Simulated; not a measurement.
**Sn: one atom moved over a plane**

Aim: for Sn, map the energy of atom 1 (Sn) over a plane.

Program: an electronic-structure code. Level of theory: DFT PBE, scalar-relativistic, plane waves, PAW. These are calculated values, not measurements.

### Step 1. The structure to begin with

It takes space group I4_1/amd (No. 141, tetragonal). The conventional cell has a = 5.880 Å, b = 5.880 Å, c = 3.199 Å, α = 90.00°, β = 90.00°, γ = 90.00°. Sn (site symmetry -4m2) is surrounded by 6 Sn at 3.05 to 3.20 Å.

As a file:

```cif
data_structure
_symmetry_space_group_name_H-M 'P 1'
_symmetry_Int_Tables_number 1
_cell_length_a 4.4550
_cell_length_b 4.4550
_cell_length_c 4.4550
_cell_angle_alpha 97.405
_cell_angle_beta 97.405
_cell_angle_gamma 137.923
_cell_volume 55.30
loop_
_atom_site_label
_atom_site_type_symbol
_atom_site_fract_x
_atom_site_fract_y
_atom_site_fract_z
_atom_site_occupancy
Sn1 Sn 0.75000 0.25000 0.50000 1
Sn2 Sn 0.00000 0.00000 0.00000 1
```

It goes back to an entry of the Materials Project.

No relaxation comes first: the listed cell is the starting point.

### Step 2. The reference cell

The reference gives a free energy of -12048.3438 eV, pressure 1.38 GPa, largest force 0.000 eV/Å and gap on the mesh none (metal). It was computed beforehand with the settings of the runs below.

### Step 3. Setting up one atom moved over a plane

Atom 1 (Sn) is moved by p along (0.000, 1.000, 0.000) and q along (0.000, 0.000, 1.000) (Å), all else fixed; its images in the other cells move with it. Points alike by symmetry are run once.

### Step 4. At p = -0.450, q = -0.450

The input, input.yaml:

```yaml
crystal:
  lattice:
    - [-2.9401404553, 2.9401404553, 1.5993019889]
    - [2.9401404553, -2.9401404553, 1.5993019889]
    - [2.9401404553, 2.9401404553, -1.5993019889]
  atoms:
    - { symbol: Sn, position: [0.5327866683, 0.1093136246, 0.4234730437] }
    - { symbol: Sn, position: [0.0, 0.0, 0.0] }
basis:
  ecutwfc: 420
kpoints:
  mp_grid: { grid: [16, 16, 16] }
hamiltonian:
  xc: pbe
scf:
  occupations: { method: gaussian, width: 0.15 }
output:
  forces: true
  stress: true
  eigenvalues: true
  write_density: true
  write_potential: true
  elf: true
  volumetric_format: npy
```

Started as:

```console
$ dft run input.yaml --threads 1 --pin off --max-ram 2560MiB --backend cpu --events-out ev --progress --plain --runs-dir out
```

What it wrote:

```text
Warning: RAYON_NUM_THREADS=1 ignored (pool sized by the plan → 1); use --threads N
Engine: dft, aarch64-unknown-linux-gnu
Pseudopotentials: kind: paw
Pseudopotential: Sn, paw, valence charge 14, recommended cutoff 420 eV (normal), Sn.paw
Functional definition: PBE
  parameter kappa = 0.804
  parameter beta = 0.06672455060314922
  exchange = pbe_x(kappa = kappa, mu = beta*pi^2/3)
  correlation = pbe_c(beta = beta)
Crystal: 2 atoms, lattice volume = 55.300 Å³
Basis set: ecut = 420 eV, 1109 PW (Γ), exchange–correlation on 60×60×60 points (8 copies of the dense FFT grid, shifted against one another)
Bands: 18, of which v1, the nominal top of the filled ones, is band 14 counted from 1 (13 counted from 0)
Symmetry: 4 space group operations
Space group: C2/m (ITA 12), of the structure as read, at distance tolerance 3.8e-5 Å
k-points: 1098 of 4096
Non-local potential: Sn, projectors of the file, l = 0: 2, l = 1: 2, l = 2: 2, l = 3: 2
PAW form: soft (Blöchl's): semilocal exchange-correlation on the pseudo side does not see the compensation charge
PAW one-centre angular grid: Sn, 590 points (default); XC on 64 Gauss nodes
Initial density: superposition of atomic densities (neutral atoms: chi_scale 0, normalization atom), corrected by the library's trained network
Initial wavefunctions: pseudopotential atomic-orbital guess
Functional: x = pbe(κ = 0.804, μ = 0.2195149727645171), c = pbe(β = 0.06672455060314922)
SCF iter   1: F=—  HF=-12047.568568 eV  |F-HF|=—  |Δ(HF+E_count)|=         —  Δρ=1.33e-3  dr2=1.01e-3  ethr=1.77e-3  ⟨swp⟩=5.5  Hψ=98268  notcnv=0
preconditioner: auto → Kerker (q_TF=auto, 2.436 Å⁻¹)  [metal: Δε(μ)=0.002 eV  Ē_g=20.341 eV  σ=0.150 eV  W_gap=0.01  n_scr=16 (ndim 8)  ℏωp=26.4 eV  f_vac=0.000  D(μ)=1.07/eV (n_scr^D=4)]
SCF iter   2: F=—  HF=-12047.567836 eV  |F-HF|=—  |Δ(HF+E_count)|=   7.32e-4  Δρ=9.03e-4  dr2=5.07e-4  ethr=3.61e-6  ⟨swp⟩=2.3  Hψ=43225  notcnv=0
SCF iter   3: F=—  HF=-12047.567857 eV  |F-HF|=—  |Δ(HF+E_count)|=   2.11e-5  Δρ=3.95e-4  dr2=5.64e-5  ethr=1.81e-6  ⟨swp⟩=2.0  Hψ=35153  notcnv=0
SCF iter   4: F=—  HF=-12047.567827 eV  |F-HF|=—  |Δ(HF+E_count)|=   2.97e-5  Δρ=2.00e-4  dr2=1.40e-5  ethr=2.01e-7  ⟨swp⟩=2.0  Hψ=33486  notcnv=0
SCF iter   5: F=—  HF=-12047.567820 eV  |F-HF|=—  |Δ(HF+E_count)|=   6.83e-6  Δρ=3.86e-5  dr2=8.90e-7  ethr=5.01e-8  ⟨swp⟩=2.1  Hψ=34701  notcnv=0
SCF iter   6: F=-12047.567820 eV  HF=-12047.567820 eV  |F-HF|=3.26e-8  |Δ(HF+E_count)|=   1.47e-7  Δρ=1.08e-5  dr2=6.22e-8  ethr=3.57e-10  ⟨swp⟩=7.7  Hψ=133302  notcnv=0
SCF 1 converged in 6 iterations: F = -12047.567820 eV  dr2 = 6.22e-8
SCF converged after 6 iterations
Free energy (F): -12047.567820 eV
Harris-Foulkes:  -12047.567820 eV  (|F-HF|=3.26e-8)
Internal energy: -12047.555763 eV  (E = F + TS)
E sigma→0 (E₀):  -12047.561792 eV
Entropy (-TS):   -0.012057 eV (-6.029 meV/atom)
Fermi energy:    10.445413 eV
--- Per-component energies (eV) ---
  E_band       = -174.735800
  E_kinetic    = 374.910500
  E_local      = -1798.825982  (includes V_loc(G=0)·N_el)
  E_nonlocal   = -64.590801
  E_hartree    = 1108.232997
  E_xc         = -765.927235
  E_vxc        = -193.113721  (∫ρ·V_xc dr)
  E_paw        = -8272.070438  (= ΣΔE_a)
  E_vpaw       = -709.593365  (= ΣTr[D̂ρ^β])
  E_aug_tail   = -0.000001  (compensation charges beyond the density's cutoff)
  E_ewald      = -2629.284803
  E_smearing   = -0.012057  (= −TS)
  E_closure    = 0.000000  (closes the sum)
  Σ components = -12047.567820   (vs F -12047.567820, Δ=0.00e0)
--- Forces (eV/Å), atoms counted from 1 ---
  atom   1  Sn     0.00000000     3.96515277     0.54583221
  atom   2  Sn     0.00000000    -3.96515277    -0.54583221
  max |Σ_I F_I| component: 4.44e-16 eV/Å
--- Stress (GPa, compression-positive) ---
       -2.631486       0.000000       0.000000
        0.000000      24.829797       3.064535
        0.000000       3.064535       0.975079
  P = ⅓ Tr σ = 7.7245 GPa (77.245 kbar)
--- Band table (eV; the first three rows and the last of 1098) ---
  k-point 0: bands = ["-11.6174", "-11.2760", "-11.2146", "-11.1719", "-11.0957", "-11.0664", "-10.9392", "-10.8707", "-10.8697", "-10.6816", "-0.8296", "6.8631", "8.2904", "8.8661", "12.6212", "16.6352", "16.8933", "17.2674"]
  k-point 1: bands = ["-11.6151", "-11.2742", "-11.2143", "-11.1717", "-11.0970", "-11.0637", "-10.9402", "-10.8714", "-10.8709", "-10.6846", "-0.7974", "6.5464", "8.4374", "8.9864", "12.7744", "16.5281", "16.6773", "17.1725"]
  k-point 2: bands = ["-11.6084", "-11.2688", "-11.2136", "-11.1710", "-11.0998", "-11.0571", "-10.9433", "-10.8750", "-10.8723", "-10.6935", "-0.7014", "5.8921", "8.6475", "9.2980", "13.1914", "16.0658", "16.3742", "16.6586"]
  k-point 1097: bands = ["-11.5769", "-11.2030", "-11.1916", "-11.1476", "-11.1160", "-11.0248", "-10.9836", "-10.8944", "-10.8734", "-10.7832", "1.9340", "3.2056", "5.7649", "6.3763", "14.2222", "16.9045", "19.3891", "20.5719"]
```

Wall time 73 s (1 thread of Arm Neoverse V1, shared host); peak memory 0.98 GiB.

Axes a, b and c in the maps are those of this run's conventional cell (a, b, c = 6.694, 5.880, 3.199 Å).

Density in a lattice plane of the grid's cell (edges 6.69 and 3.20 Å, at 0.000 of the third edge), which holds Sn.

Values in e/Å³, 6 rows by 12 columns:
```
 4.81  0.74  0.14  0.05  0.06  0.17  1.06  6.57  3.98  0.67  0.73  3.97
 0.44  0.18  0.09  0.06  0.11  0.47  5.38 14.91  3.10  0.44  0.41  0.69
 0.19  0.18  0.14  0.11  0.17  0.68  3.82  3.04  0.51  0.19  0.16  0.18
 0.44  0.69  0.35  0.16  0.17  0.33  0.57  0.35  0.17  0.11  0.12  0.19
 4.81  3.94  0.60  0.15  0.10  0.13  0.17  0.19  0.20  0.18  0.22  0.77
16.59  4.21  0.37  0.09  0.06  0.09  0.21  0.55  0.79  0.43  0.52  4.24
```
Columns run along the first of these edges and rows up along the second, over one cell in 12 and 6 even steps from the bottom left corner. Atoms in the plane (fractional): Sn at (0.58, 0.69), Sn at (0.00, 0.00).

ELF in the same plane.

Values, 6 rows by 12 columns:
```
0.10 0.33 0.37 0.10 0.13 0.39 0.31 0.06 0.12 0.40 0.37 0.12
0.33 0.40 0.24 0.14 0.33 0.37 0.06 0.00 0.17 0.45 0.36 0.32
0.41 0.40 0.39 0.35 0.45 0.35 0.12 0.17 0.33 0.40 0.30 0.33
0.33 0.33 0.37 0.45 0.45 0.36 0.33 0.34 0.35 0.21 0.23 0.36
0.10 0.12 0.36 0.43 0.32 0.37 0.40 0.40 0.32 0.32 0.42 0.32
0.00 0.11 0.38 0.28 0.12 0.26 0.40 0.33 0.32 0.38 0.43 0.11
```
Columns run along the first of these edges and rows up along the second, over one cell in 12 and 6 even steps from the bottom left corner. Atoms in the plane (fractional): Sn at (0.58, 0.69), Sn at (0.00, 0.00).

Both are smooth fields of the valence electrons: close to the nuclei they are not physical.

Outside the cores ELF peaks at 0.52 between the atoms, 1.3 Å from Sn; 0.47 beside Sn, off the lines to its neighbours, 1.4 Å from Sn; 0.46 on the Sn–Sn line, 1.5 Å from Sn.

### Step 5. Point p = -0.450, q = 0.000

input.yaml, as its differences from that of step 4:

```diff
@@ -6,3 +6,3 @@
   atoms:
-    - { symbol: Sn, position: [0.5327866683, 0.1093136246, 0.4234730437] }
+    - { symbol: Sn, position: [0.6734730437, 0.25, 0.4234730437] }
     - { symbol: Sn, position: [0.0, 0.0, 0.0] }
@@ -20,5 +20 @@
   eigenvalues: true
-  write_density: true
-  write_potential: true
-  elf: true
-  volumetric_format: npy
```

Started as:

```console
$ dft run input.yaml --threads 1 --pin off --max-ram 2560MiB --backend cpu --events-out ev --progress --plain --runs-dir out
```

What it wrote:

```text
[... 28 lines left out ...]
SCF 1 converged in 6 iterations: F = -12047.874459 eV  dr2 = 3.75e-8
SCF converged after 6 iterations
Free energy (F): -12047.874459 eV
Harris-Foulkes:  -12047.874459 eV  (|F-HF|=2.77e-8)
Internal energy: -12047.862608 eV  (E = F + TS)
E sigma→0 (E₀):  -12047.868534 eV
Entropy (-TS):   -0.011851 eV (-5.926 meV/atom)
Fermi energy:    10.469754 eV
--- Per-component energies (eV) ---
  E_band       = -173.557198
  E_kinetic    = 374.622262
  E_local      = -1790.247062  (includes V_loc(G=0)·N_el)
  E_nonlocal   = -64.587452
  E_hartree    = 1104.831080
  E_xc         = -765.730906
  E_vxc        = -192.891800  (∫ρ·V_xc dr)
  E_paw        = -8272.379146  (= ΣΔE_a)
  E_vpaw       = -710.110204  (= ΣTr[D̂ρ^β])
  E_aug_tail   = -0.000001  (compensation charges beyond the density's cutoff)
  E_ewald      = -2634.371383
  E_smearing   = -0.011851  (= −TS)
  E_closure    = -0.000000  (closes the sum)
  Σ components = -12047.874459   (vs F -12047.874459, Δ=0.00e0)
--- Forces (eV/Å), atoms counted from 1 ---
  atom   1  Sn     0.00000000     2.54425318     0.68913479
  atom   2  Sn     0.00000000    -2.54425318    -0.68913479
  max |Σ_I F_I| component: 4.44e-16 eV/Å
--- Stress (GPa, compression-positive) ---
       -0.670491       0.000000       0.000000
        0.000000      15.544999       4.601970
        0.000000       4.601961       3.270273
  P = ⅓ Tr σ = 6.0483 GPa (60.483 kbar)
--- Band table (eV; the first three rows and the last of 1098) ---
  k-point 0: bands = ["-11.4024", "-11.1822", "-11.1724", "-11.1709", "-10.9633", "-10.9556", "-10.9550", "-10.9182", "-10.8458", "-10.6880", "-0.7932", "6.8706", "8.4391", "8.7467", "12.6933", "16.7126", "16.9681", "17.1536"]
  k-point 1: bands = ["-11.4011", "-11.1838", "-11.1731", "-11.1664", "-10.9688", "-10.9547", "-10.9513", "-10.9171", "-10.8473", "-10.6897", "-0.7607", "6.5589", "8.5528", "8.8957", "12.8493", "16.5066", "16.7848", "17.0965"]
  k-point 2: bands = ["-11.3972", "-11.1857", "-11.1750", "-11.1567", "-10.9781", "-10.9540", "-10.9456", "-10.9139", "-10.8512", "-10.6948", "-0.6635", "5.9060", "8.7044", "9.2649", "13.2781", "15.9378", "16.4047", "16.8894"]
  k-point 1097: bands = ["-11.3602", "-11.1786", "-11.0863", "-11.0754", "-11.0475", "-10.9876", "-10.9433", "-10.9050", "-10.8711", "-10.7881", "2.0754", "3.1180", "5.7293", "6.4251", "15.2755", "15.3109", "19.6073", "20.3755"]
```

Run time: 54 s. Hardware: 1 thread of Arm Neoverse V1, shared host; peak memory 1 GiB.

### Step 6. p = -0.450, q = 0.450

input.yaml, as its differences from that of step 5:

```diff
@@ -6,3 +6,3 @@
   atoms:
-    - { symbol: Sn, position: [0.6734730437, 0.25, 0.4234730437] }
+    - { symbol: Sn, position: [0.8141594192, 0.3906863754, 0.4234730437] }
     - { symbol: Sn, position: [0.0, 0.0, 0.0] }
```

Started as:

```console
$ dft run input.yaml --threads 1 --pin off --max-ram 2560MiB --backend cpu --events-out ev --progress --plain --runs-dir out
```

What it wrote:

```text
Warning: RAYON_NUM_THREADS=1 ignored (pool sized by the plan → 1); use --threads N
[... 8 set-up lines as earlier in the session ...]
Crystal: 2 atoms, lattice volume = 55.300 Å³
Basis set: ecut = 420 eV, 1109 PW (Γ), exchange–correlation on 60×60×60 points (8 copies of the dense FFT grid, shifted against one another)
Bands: 18, of which v1, the nominal top of the filled ones, is band 14 counted from 1 (13 counted from 0)
[... 2 set-up lines as earlier in the session ...]
k-points: 1098 of 4096
[... 6 set-up lines as earlier in the session ...]
SCF iter   1: F=—  HF=-12048.117802 eV  |F-HF|=—  |Δ(HF+E_count)|=         —  Δρ=1.12e-3  dr2=7.45e-4  ethr=1.77e-3  ⟨swp⟩=5.4  Hψ=97616  notcnv=0
preconditioner: auto → Kerker (q_TF=auto, 2.436 Å⁻¹)  [metal: Δε(μ)=0.001 eV  Ē_g=20.318 eV  σ=0.150 eV  W_gap=0.00  n_scr=16 (ndim 8)  ℏωp=26.4 eV  f_vac=0.000  D(μ)=1.03/eV (n_scr^D=4)]
SCF iter   2: F=—  HF=-12048.116755 eV  |F-HF|=—  |Δ(HF+E_count)|=   1.05e-3  Δρ=8.69e-4  dr2=3.23e-4  ethr=2.66e-6  ⟨swp⟩=2.0  Hψ=43541  notcnv=0
SCF iter   3: F=—  HF=-12048.116766 eV  |F-HF|=—  |Δ(HF+E_count)|=   1.15e-5  Δρ=4.67e-4  dr2=1.12e-4  ethr=1.15e-6  ⟨swp⟩=2.0  Hψ=35127  notcnv=0
SCF iter   4: F=—  HF=-12048.116801 eV  |F-HF|=—  |Δ(HF+E_count)|=   3.47e-5  Δρ=1.47e-4  dr2=1.34e-5  ethr=4.00e-7  ⟨swp⟩=3.0  Hψ=35400  notcnv=0
SCF iter   5: F=—  HF=-12048.116803 eV  |F-HF|=—  |Δ(HF+E_count)|=   1.94e-6  Δρ=7.87e-5  dr2=2.19e-6  ethr=4.79e-8  ⟨swp⟩=2.5  Hψ=29700  notcnv=0
SCF iter   6: F=—  HF=-12048.116802 eV  |F-HF|=—  |Δ(HF+E_count)|=   1.11e-6  Δρ=1.74e-5  dr2=1.15e-7  ethr=7.81e-9  ⟨swp⟩=2.0  Hψ=31729  notcnv=0
SCF iter   7: F=-12048.116802 eV  HF=-12048.116802 eV  |F-HF|=2.64e-9  |Δ(HF+E_count)|=   5.36e-8  Δρ=2.99e-6  dr2=3.26e-9  ethr=3.57e-10  ⟨swp⟩=5.2  Hψ=76190  notcnv=0
SCF 1 converged in 7 iterations: F = -12048.116802 eV  dr2 = 3.26e-9
SCF converged after 7 iterations
Free energy (F): -12048.116802 eV
Harris-Foulkes:  -12048.116802 eV  (|F-HF|=2.64e-9)
Internal energy: -12048.105227 eV  (E = F + TS)
E sigma→0 (E₀):  -12048.111015 eV
Entropy (-TS):   -0.011574 eV (-5.787 meV/atom)
Fermi energy:    10.520538 eV
--- Per-component energies (eV) ---
  E_band       = -172.393826
  E_kinetic    = 374.353020
  E_local      = -1781.941262  (includes V_loc(G=0)·N_el)
  E_nonlocal   = -64.650644
  E_hartree    = 1101.342052
  E_xc         = -765.691615
  E_vxc        = -192.832636  (∫ρ·V_xc dr)
  E_paw        = -8272.303544  (= ΣΔE_a)
  E_vpaw       = -710.004369  (= ΣTr[D̂ρ^β])
  E_aug_tail   = -0.000001  (compensation charges beyond the density's cutoff)
  E_ewald      = -2639.213233
  E_smearing   = -0.011574  (= −TS)
  E_closure    = -0.000000  (closes the sum)
  Σ components = -12048.116802   (vs F -12048.116802, Δ=0.00e0)
--- Forces (eV/Å), atoms counted from 1 ---
  atom   1  Sn     0.00000000     1.14553235     0.35415326
  atom   2  Sn     0.00000000    -1.14553235    -0.35415326
  max |Σ_I F_I| component: 2.22e-16 eV/Å
--- Stress (GPa, compression-positive) ---
        2.647524       0.000000       0.000000
        0.000000       7.427979       2.967316
        0.000000       2.967316       4.435624
  P = ⅓ Tr σ = 4.8370 GPa (48.370 kbar)
--- Band table (eV; the first three rows and the last of 1098) ---
  k-point 0: bands = ["-11.2476", "-11.1437", "-11.1228", "-11.0813", "-10.9744", "-10.9735", "-10.8510", "-10.8242", "-10.8223", "-10.6862", "-0.7533", "6.8813", "8.5924", "8.6155", "12.7541", "16.6947", "16.7437", "17.3956"]
  k-point 1: bands = ["-11.2449", "-11.1435", "-11.1233", "-11.0782", "-10.9751", "-10.9704", "-10.8522", "-10.8301", "-10.8204", "-10.6884", "-0.7205", "6.5693", "8.6383", "8.8340", "12.9123", "16.4812", "16.6514", "17.1444"]
  k-point 2: bands = ["-11.2372", "-11.1429", "-11.1248", "-11.0695", "-10.9735", "-10.9651", "-10.8559", "-10.8418", "-10.8203", "-10.6950", "-0.6224", "5.9146", "8.7455", "9.2534", "13.3510", "15.9140", "16.4089", "16.6704"]
  k-point 1097: bands = ["-11.1962", "-11.1411", "-11.0243", "-10.9728", "-10.9663", "-10.9629", "-10.9108", "-10.8879", "-10.8654", "-10.7894", "2.2347", "3.0374", "5.6886", "6.4662", "14.2483", "16.8510", "19.8070", "20.1482"]
```

Run time: 55 s. Hardware: 1 thread of Arm Neoverse V1, shared host; peak memory 1 GiB.

### Step 7. Point p = 0.000, q = -0.450

input.yaml, as its differences from that of step 6:

```diff
@@ -6,3 +6,3 @@
   atoms:
-    - { symbol: Sn, position: [0.8141594192, 0.3906863754, 0.4234730437] }
+    - { symbol: Sn, position: [0.6093136246, 0.1093136246, 0.5] }
     - { symbol: Sn, position: [0.0, 0.0, 0.0] }
```

Started as:

```console
$ dft run input.yaml --threads 1 --pin off --max-ram 2560MiB --backend cpu --events-out ev --progress --plain --runs-dir out
```

What it wrote:

```text
[... 30 lines left out ...]
SCF 1 converged in 8 iterations: F = -12048.310518 eV  dr2 = 2.12e-10
SCF converged after 8 iterations
Free energy (F): -12048.310518 eV
Harris-Foulkes:  -12048.310518 eV  (|F-HF|=2.36e-10)
Internal energy: -12048.299857 eV  (E = F + TS)
E sigma→0 (E₀):  -12048.305188 eV
Entropy (-TS):   -0.010661 eV (-5.330 meV/atom)
Fermi energy:    10.496772 eV
--- Per-component energies (eV) ---
  E_band       = -171.192752
  E_kinetic    = 373.002968
  E_local      = -1725.480602  (includes V_loc(G=0)·N_el)
  E_nonlocal   = -64.812904
  E_hartree    = 1073.990114
  E_xc         = -765.219184
  E_vxc        = -192.184090  (∫ρ·V_xc dr)
  E_paw        = -8272.098960  (= ΣΔE_a)
  E_vpaw       = -709.697676  (= ΣTr[D̂ρ^β])
  E_aug_tail   = -0.000001  (compensation charges beyond the density's cutoff)
  E_ewald      = -2667.681289
  E_smearing   = -0.010661  (= −TS)
  E_closure    = 0.000000  (closes the sum)
  Σ components = -12048.310518   (vs F -12048.310518, Δ=0.00e0)
--- Forces (eV/Å), atoms counted from 1 ---
  atom   1  Sn     0.00000000     0.00000000     0.10432226
  atom   2  Sn     0.00000000     0.00000000    -0.10432226
  max |Σ_I F_I| component: 0.00e0 eV/Å
--- Stress (GPa, compression-positive) ---
       -1.011419       0.000000       0.000000
        0.000000       5.311577       0.000000
        0.000000       0.000000       0.441008
  P = ⅓ Tr σ = 1.5804 GPa (15.804 kbar)
--- Band table (eV; the first three rows and the last of 621) ---
  k-point 0: bands = ["-11.2244", "-11.0554", "-11.0545", "-11.0466", "-10.9604", "-10.9470", "-10.8392", "-10.8225", "-10.8086", "-10.6850", "-0.5307", "6.7638", "8.3790", "8.6677", "13.4557", "16.2795", "16.8691", "17.1919"]
  k-point 1: bands = ["-11.2204", "-11.0545", "-11.0528", "-11.0475", "-10.9586", "-10.9453", "-10.8400", "-10.8243", "-10.8105", "-10.6895", "-0.4962", "6.4483", "8.5072", "8.8303", "13.6176", "16.0364", "16.5681", "17.2014"]
  k-point 2: bands = ["-11.2084", "-11.0544", "-11.0502", "-11.0450", "-10.9538", "-10.9402", "-10.8425", "-10.8297", "-10.8161", "-10.7027", "-0.3926", "5.7905", "8.6762", "9.2547", "14.0930", "15.4428", "15.9601", "17.0963"]
  k-point 620: bands = ["-11.1836", "-11.0375", "-10.9990", "-10.9509", "-10.9448", "-10.9317", "-10.8754", "-10.8482", "-10.8312", "-10.8300", "2.8671", "3.0547", "5.6933", "5.8183", "14.4510", "16.9968", "19.4277", "19.8522"]
```

Wall time 35 s (1 thread of Arm Neoverse V1, shared host); peak memory 0.69 GiB.

(Continued in part 2 of 2.)
